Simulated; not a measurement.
**TeAs under changes of volume**

One of the cells (26.136 Å³/atom); the others are scaled copies at fixed shape and fractional positions:

```
Te As
1.0
     0.00000    2.96767    2.96767
     2.96767    0.00000    2.96767
     2.96767    2.96767    0.00000
Te As
1 1
Direct
  0.50000 0.50000 0.50000
  0.00000 0.00000 0.00000
```

The cell comes from a database or a generator and needn't be the stable form of this composition.

* Program: an electronic-structure code
* Functional: LDA
* Potentials or basis: all-electron LAPW, scalar-relativistic
* Basis error allowed: 0.001 eV/atom
* k mesh: 8 × 8 × 8
* Occupations: fermi-dirac, width 0.05 eV
* Spin: no spin polarisation

```csv
volume (Å³/atom),energy over the lowest point (meV/atom),pressure (GPa)
24.568,0.00,0.2
25.091,1.94,-1.4
25.614,8.58,-2.7
26.136,19.41,-3.9
26.659,33.99,-5.0
27.182,?,?
27.705,72.83,-6.8
```

Task: What does the run at 27.182 Å³/atom give?

Result: Energy over the lowest point 51.92 meV/atom; pressure -6.0 GPa.

Worked out: A Birch-Murnaghan fit of order 3 (a polynomial in V^(-2/3)) to the other rows has its minimum at 24.63 Å³/atom with B0 = V·E''(V) = 75 GPa and B' = 4.4. It gives 51.92 meV/atom at 27.182 Å³/atom, against the run's 51.92, and -dE/dV = -6.0 GPa, against -6.0.

Energies are extrapolated to zero smearing.

Timing: 7 timed runs behind this (LDA single point; inputs of 2 atoms) took 5.6 to 6 s of wall time each (median 5.8 s), on one thread of Arm Neoverse V2. Launch command: `dft run input.yaml --threads 1 --pin off --max-ram 3072MiB --backend cpu --events-out ev --progress --plain --runs-dir out`. The hosts were shared, and the program was a development build.
